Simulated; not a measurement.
# GeP₂H+ (quintet): correlated methods under varied settings

What do other methods and options give for GeP₂H+ (quintet) at this geometry, and how long do they take?

Program: an electronic-structure code, Gaussian basis. Level of theory: the settings change from run to run. These are calculated values, not measurements.

25 further runs of the same task are left out: 12 that didn't finish, 13 set aside as unsound or not needed. Runs told in other sessions of the task aren't counted.

### Step 1. The geometry

The geometry is a PBE0/def2-TZVP stationary point (not a proven minimum) of the parent state, kept for this charge and spin. No spin-orbit coupling is included. The filled d shell of Ge may be among the frozen orbitals whatever the setting's name suggests.

4 atoms, charge 1, spin multiplicity 5.

Atoms are counted from 1 here; the program's logs count them from 0.

Bond lengths: P1–Ge2 2.188 Å, P1–H4 1.424 Å, Ge2–P3 2.289 Å. Angles: Ge2–P1–H4 96.8°, P1–Ge2–P3 109.9°.

Coordinates:

```
P     0.0000   -0.7446    1.7590
Ge    0.0000    0.5883    0.0241
P     0.0000   -0.6440   -1.9052
H     0.0000    0.2736    2.7541
```

### Step 2. MRCISD+Q(4,6)/STO-3G

The input, in.yaml:

```yaml
crystal:
  periodic: [false, false, false]
  atoms:
    - {symbol: P, position_ang: [0.000000, -0.744588, 1.759041]}
    - {symbol: Ge, position_ang: [0.000000, 0.588281, 0.024091]}
    - {symbol: P, position_ang: [0.000000, -0.643960, -1.905161]}
    - {symbol: H, position_ang: [0.000000, 0.273623, 2.754085]}
basis:
  gaussian: {orbitals: STO-3G, fitting: {mean_field: def2-universal-jkfit}}
total_charge: 1
magnetization: {spin_polarized: false, initial_magnetization: 4}
hamiltonian: {pseudopotentials: {relativity: scalar}}
correlation: {method: fic_mrcisd_q, electrons: valence, active_space: {window: {electrons: 4, orbitals: 6}}}
scf: {lower_state_search: light}
```

Run with:

```sh
$ dft run in.yaml --threads 1 --pin off --events-out ev --progress --plain --max-ram 2393MiB
```

Output, cut to the lines that bear on the results:

```text
Functional definition: HF
  name "HF"
  cite "Fock, Z. Phys. 61, 126 (1930) doi:10.1007/BF01340294"
  parent pbe
[...]
540 factors; integrals over basis functions are off by at most 1.6e-2 eV
[...]
mean field -74667.96248382 eV, -2743.9970095177 hartree, gradient 1.3e-6 eV, S^2 6.000000; 5 other end points of the search recorded, 0 dependent functions left out
reference -74667.96248382 eV, -2743.9970095177 hartree; 33, 29 occupied and 4, 8 virtual orbitals, 540 factors
state -74668.01402569 eV, -2743.9989036464 hartree
contracted CI cycle   1: correlation 0.00000000 eV, 0.0000000000 hartree, residual 8.24e0 eV
contracted CI cycle   2: correlation -2.09895221 eV, -0.0771350711 hartree, residual 1.98e0 eV
contracted CI cycle   3: correlation -2.24326895 eV, -0.0824386135 hartree, residual 6.03e-1 eV
contracted CI cycle   4: correlation -2.25760518 eV, -0.0829654601 hartree, residual 2.32e-1 eV
contracted CI cycle   5: correlation -2.26000688 eV, -0.0830537210 hartree, residual 1.01e-1 eV
contracted CI cycle   6: correlation -2.26033409 eV, -0.0830657457 hartree, residual 4.27e-2 eV
contracted CI cycle   7: correlation -2.26037768 eV, -0.0830673477 hartree, residual 1.86e-2 eV
contracted CI cycle   8: correlation -2.26038561 eV, -0.0830676389 hartree, residual 7.62e-3 eV
contracted CI cycle   9: correlation -2.26038721 eV, -0.0830676979 hartree, residual 3.54e-3 eV
contracted CI cycle  10: correlation -2.26038763 eV, -0.0830677133 hartree, residual 1.69e-3 eV
state -74668.01402569 eV, -2743.9989036464 hartree; corrected -74670.48649152 eV, -2744.0897650896 hartree
state -74668.01352208 eV, -2743.9988851391 hartree
contracted CI cycle   1: correlation 0.00000000 eV, 0.0000000000 hartree, residual 8.24e0 eV
contracted CI cycle   2: correlation -2.10859535 eV, -0.0774894500 hartree, residual 1.92e0 eV
contracted CI cycle   3: correlation -2.24350985 eV, -0.0824474664 hartree, residual 6.13e-1 eV
contracted CI cycle   4: correlation -2.25823079 eV, -0.0829884510 hartree, residual 2.48e-1 eV
contracted CI cycle   5: correlation -2.26086035 eV, -0.0830850853 hartree, residual 1.08e-1 eV
contracted CI cycle   6: correlation -2.26125408 eV, -0.0830995548 hartree, residual 4.51e-2 eV
contracted CI cycle   7: correlation -2.26130915 eV, -0.0831015785 hartree, residual 1.77e-2 eV
contracted CI cycle   8: correlation -2.26131682 eV, -0.0831018603 hartree, residual 7.86e-3 eV
contracted CI cycle   9: correlation -2.26131845 eV, -0.0831019203 hartree, residual 3.55e-3 eV
contracted CI cycle  10: correlation -2.26131881 eV, -0.0831019333 hartree, residual 1.77e-3 eV
state -74668.01352208 eV, -2743.9988851391 hartree; corrected -74670.48700969 eV, -2744.0897841322 hartree
state -74668.01352208 eV, -2743.9988851391 hartree; corrected -74670.48700969 eV, -2744.0897841322 hartree
WARN: the results are in doubt because another end's mean lies 0.001 eV lower, and its corrected mean 0.001 eV higher
Total energy: -74670.48700969 eV, -2744.0897841322 hartree
Relativity: scalar
In doubt: another end's mean lies 0.001 eV lower, and its corrected mean 0.001 eV higher
```

It took 4.6 s on 1 thread of Intel Xeon Platinum 8488C, shared host.

From the report: 9 determinants; active occupations 1.00, 1.00, 1.00, 1.00, 0.00, 0.00. The program marks this result as in doubt; its last lines say why.

### Step 3. CCSD/cc-pVDZ

The input, in.yaml:

```yaml
crystal:
  periodic: [false, false, false]
  atoms:
    - {symbol: P, position_ang: [0.000000, -0.744588, 1.759041]}
    - {symbol: Ge, position_ang: [0.000000, 0.588281, 0.024091]}
    - {symbol: P, position_ang: [0.000000, -0.643960, -1.905161]}
    - {symbol: H, position_ang: [0.000000, 0.273623, 2.754085]}
basis:
  gaussian: {orbitals: cc-pVDZ}
total_charge: 1
magnetization: {spin_polarized: false, initial_magnetization: 4}
hamiltonian: {xc: {name: PBE0}}
correlation: {method: ccsd, electrons: outside_noble_gas}
output: {forces: true}
```

The command is unchanged.

Output, cut to the lines that bear on the results:

```text
Functional definition: PBE0
  name "PBE0"
  cite "Adamo & Barone, J. Chem. Phys. 110, 6158 (1999) doi:10.1063/1.478522"
  cite "Perdew, Burke & Ernzerhof, Phys. Rev. Lett. 77, 3865 (1996) doi:10.1103/PhysRevLett.77.3865"
  parent pbe
[...]
759 factors; integrals over basis functions are off by at most 8.3e-4 eV
[...]
mean field -75085.90872561 eV, -2759.3562506094 hartree, gradient 7.0e-6 eV, S^2 6.000000; 2 other end points of the search recorded, 0 dependent functions left out
24 core orbitals not correlated: weight in the atoms' cores, before any rotation towards them, 0.999 or more for the frozen orbitals, at most 0.000 for the correlated occupied ones
reference -75022.88620629 eV, -2757.0402157426 hartree; 9, 5 occupied and 35, 39 virtual orbitals, 759 factors
second order -6.64289193 eV of doubles, -0.37547394 eV of singles
cycle   1  -7.64355359 eV  change   -6.3e-1 eV  update   8.4e-2
[...]
cycle  17  -7.96256829 eV  change   -1.0e-7 eV  update   2.9e-7
[...]
Total energy: -75030.84877459 eV, -2757.3328347301 hartree
Atom 0 at     0.000000    -0.744588     1.759041 Å, force     0.000000    -1.525490     1.903905 eV/Å
Atom 1 at     0.000000     0.588281     0.024091 Å, force    -0.000000     2.140706    -0.690469 eV/Å
Atom 2 at     0.000000    -0.643960    -1.905161 Å, force    -0.000000    -0.729690    -1.339892 eV/Å
Atom 3 at     0.000000     0.273623     2.754085 Å, force    -0.000000     0.114475     0.126455 eV/Å
Dipole moment:    -0.000000     0.110353     0.142595 e Å
```

Wall time 14 s (1 thread of Intel Xeon Platinum 8488C, shared host).

From the report: correlation -7.9626 eV; T1 0.022; largest double amplitude 0.06. The orbitals are Kohn-Sham ones, so correlation energy and T1 don't compare with those on Hartree-Fock orbitals.

### Step 4. MP2 on ROHF/cc-pVDZ

Changes to in.yaml since step 3:

```diff
@@ -11,4 +11,3 @@
 magnetization: {spin_polarized: false, initial_magnetization: 4}
-hamiltonian: {xc: {name: PBE0}}
-correlation: {method: ccsd, electrons: outside_noble_gas}
-output: {forces: true}
+correlation: {method: mp2, electrons: outside_noble_gas}
+scf: {lower_state_search: full}
```

Same command.

Output, cut to the lines that bear on the results:

```text
Functional definition: HF
  name "HF"
  cite "Fock, Z. Phys. 61, 126 (1930) doi:10.1007/BF01340294"
  parent pbe
[...]
759 factors; integrals over basis functions are off by at most 8.3e-4 eV
[...]
mean field -75023.44462299 eV, -2757.0607371778 hartree, gradient 5.0e-6 eV, S^2 6.000000; 8 other end points of the search recorded, 0 dependent functions left out
[...]
24 core orbitals not correlated: weight in the atoms' cores, before any rotation towards them, 0.999 or more for the frozen orbitals, at most 0.000 for the correlated occupied ones
reference -75023.44462299 eV, -2757.0607371778 hartree; 9, 5 occupied and 35, 39 virtual orbitals, 759 factors
second order -6.21383081 eV of doubles, -0.14897526 eV of singles
Total energy: -75029.80742907 eV, -2757.2945659882 hartree
```

It took 9.5 s on 1 thread of Intel Xeon Platinum 8488C, shared host.

### Step 5. BCCD/cc-pVDZ

Changes to in.yaml since step 4:

```diff
@@ -8,6 +8,6 @@
 basis:
-  gaussian: {orbitals: cc-pVDZ}
+  gaussian: {orbitals: cc-pVDZ, point_charges: [{charge: 0.50, position_ang: [4.322, 0.694, 0.507]}]}
 total_charge: 1
 magnetization: {spin_polarized: false, initial_magnetization: 4}
-correlation: {method: mp2, electrons: outside_noble_gas}
-scf: {lower_state_search: full}
+hamiltonian: {xc: {name: r2SCAN}}
+correlation: {method: bccd, electrons: outside_noble_gas, diis_vectors: 2}
```

Same command.

Output, cut to the lines that bear on the results:

```text
Functional definition: r2SCAN
  name "r2SCAN"
  cite "Furness, Kaplan, Ning, Perdew & Sun, J. Phys. Chem. Lett. 11, 8208 (2020) doi:10.1021/acs.jpclett.0c02405"
  cite "Furness, Kaplan, Ning, Perdew & Sun, J. Phys. Chem. Lett. 11, 9248 (2020) doi:10.1021/acs.jpclett.0c03077"
  parent r2scan
[...]
759 factors; integrals over basis functions are off by at most 8.3e-4 eV
[...]
mean field -75096.69741840 eV, -2759.7527277563 hartree, gradient 7.0e-6 eV, S^2 6.000000; 4 other end points of the search recorded, 0 dependent functions left out
[...]
24 core orbitals not correlated: weight in the atoms' cores, before any rotation towards them, 0.999 or more for the frozen orbitals, at most 0.000 for the correlated occupied ones
reference -75021.10292840 eV, -2756.9746814889 hartree; 9, 5 occupied and 35, 39 virtual orbitals, 759 factors
second order -6.74652794 eV of doubles, -0.45248675 eV of singles
cycle   1  -7.80000151 eV  change   -6.0e-1 eV  update   8.9e-2
[...]
cycle  20  -8.11855214 eV  change   -2.8e-7 eV  update   1.2e-5
Total energy: -75029.22148054 eV, -2757.2730327770 hartree
```

It took 13 s on 1 thread of Intel Xeon Platinum 8488C, shared host.

From the report: correlation -8.1186 eV; largest double amplitude 0.06.

### Step 6. BCCD(T) on UHF/STO-3G

The input, in.yaml:

```yaml
crystal:
  periodic: [false, false, false]
  atoms:
    - {symbol: P, position_ang: [0.000000, -0.744588, 1.759041]}
    - {symbol: Ge, position_ang: [0.000000, 0.588281, 0.024091]}
    - {symbol: P, position_ang: [0.000000, -0.643960, -1.905161]}
    - {symbol: H, position_ang: [0.000000, 0.273623, 2.754085]}
basis:
  gaussian: {orbitals: STO-3G}
total_charge: 1
magnetization: {spin_polarized: true, initial_magnetization: 4}
correlation: {method: bccd_t, electrons: all}
scf: {lower_state_search: light}
output: {forces: true}
```

Launched as before.

Output, cut to the lines that bear on the results:

```text
Functional definition: HF
  name "HF"
  cite "Fock, Z. Phys. 61, 126 (1930) doi:10.1007/BF01340294"
  parent pbe
[...]
378 factors; integrals over basis functions are off by at most 1.4e-5 eV
[...]
mean field -74176.47013355 eV, -2725.9349987907 hartree, gradient 3.9e-6 eV, S^2 6.022443; 11 other end points of the search recorded, 0 dependent functions left out
determinant -74176.47013355 eV, -2725.9349987907 hartree, with singles and doubles -74178.92020697 eV, -2726.0250373283 hartree
determinant -74175.60791297 eV, -2725.9033127688 hartree, with singles and doubles -74178.25513479 eV, -2726.0005963762 hartree
determinant -74174.48943631 eV, -2725.8622095095 hartree, with singles and doubles -74177.09591085 eV, -2725.9579956824 hartree
determinant -74174.42049872 eV, -2725.8596760999 hartree, with singles and doubles -74177.17638379 eV, -2725.9609530084 hartree
[...]
determinant -74173.34166468 eV, -2725.8200296803 hartree, with singles and doubles -74175.40446330 eV, -2725.8958361314 hartree
reference -74176.47013355 eV, -2725.9349987907 hartree; 33, 29 occupied and 4, 8 virtual orbitals, 378 factors
second order -1.69081491 eV of doubles, -0.00000000 eV of singles
cycle   1  -2.44289490 eV  change    7.2e-3 eV  update   1.6e-2
[...]
cycle  16  -2.43314681 eV  change   -4.8e-8 eV  update   3.5e-7
perturbative correction -0.08934462 eV, -0.0032833541 hartree
[...]
Total energy: -74178.99262498 eV, -2726.0276986408 hartree
Atom 0 at     0.000000    -0.744588     1.759041 Å, force     0.000000    -1.015684     1.407935 eV/Å
Atom 1 at     0.000000     0.588281     0.024091 Å, force    -0.000000     1.401825    -0.662973 eV/Å
Atom 2 at     0.000000    -0.643960    -1.905161 Å, force    -0.000000    -0.395575    -0.729025 eV/Å
Atom 3 at     0.000000     0.273623     2.754085 Å, force     0.000000     0.009435    -0.015937 eV/Å
Dipole moment:     0.000000     0.014895     0.039858 e Å
```

Run time: 26 s. Hardware: 1 thread of Intel Xeon Platinum 8488C, shared host; peak memory 0.39 GiB.

From the report: ⟨S²⟩ of the determinant 6.022 (pure quintet: 6.00); correlation -2.5225 eV; largest double amplitude 0.07.

### Step 7. The runs in one table

Where basis and cores are those of an earlier UCCSDT(Q)/cc-pVDZ run (-75031.4490 eV), and the records show the same count of frozen orbitals and kind of state, the miss against it is given; a blank cell means that this couldn't be shown. † marks a result that the program doubts.

```tsv
level	correlated	functions	energy (eV)	from UCCSDT(Q) (meV)	time
MRCISD+Q(4,6)/STO-3G (relativity set) †	valence	37	-74670.4870		4.6 s
CCSD/cc-pVDZ (on PBE0 orbitals)	outside noble gas	68	-75030.8488	600.2	14 s
MP2 on ROHF/cc-pVDZ	outside noble gas	68	-75029.8074	1641.5	9.5 s
BCCD/cc-pVDZ (beside a point charge, on r2SCAN orbitals)	outside noble gas	68	-75029.2215		13 s
BCCD(T) on UHF/STO-3G	all	37	-74178.9926		26 s
```

### Step 8. What came out

```
quantity                                           value
    runs                                               5
quickest  MRCISD+Q(4,6)/STO-3G (relativity set) †, 4.6 s
 slowest                     BCCD(T) on UHF/STO-3G, 26 s
```

What this shows: BCCD(T) on UHF/STO-3G took 6 times as long as MRCISD+Q(4,6)/STO-3G (relativity set) †; the jobs differ in more than the method. Among the correlated runs with a miss given, it spans +600 to +1642 meV. Cores frozen from Kohn-Sham orbitals shift the total energy.
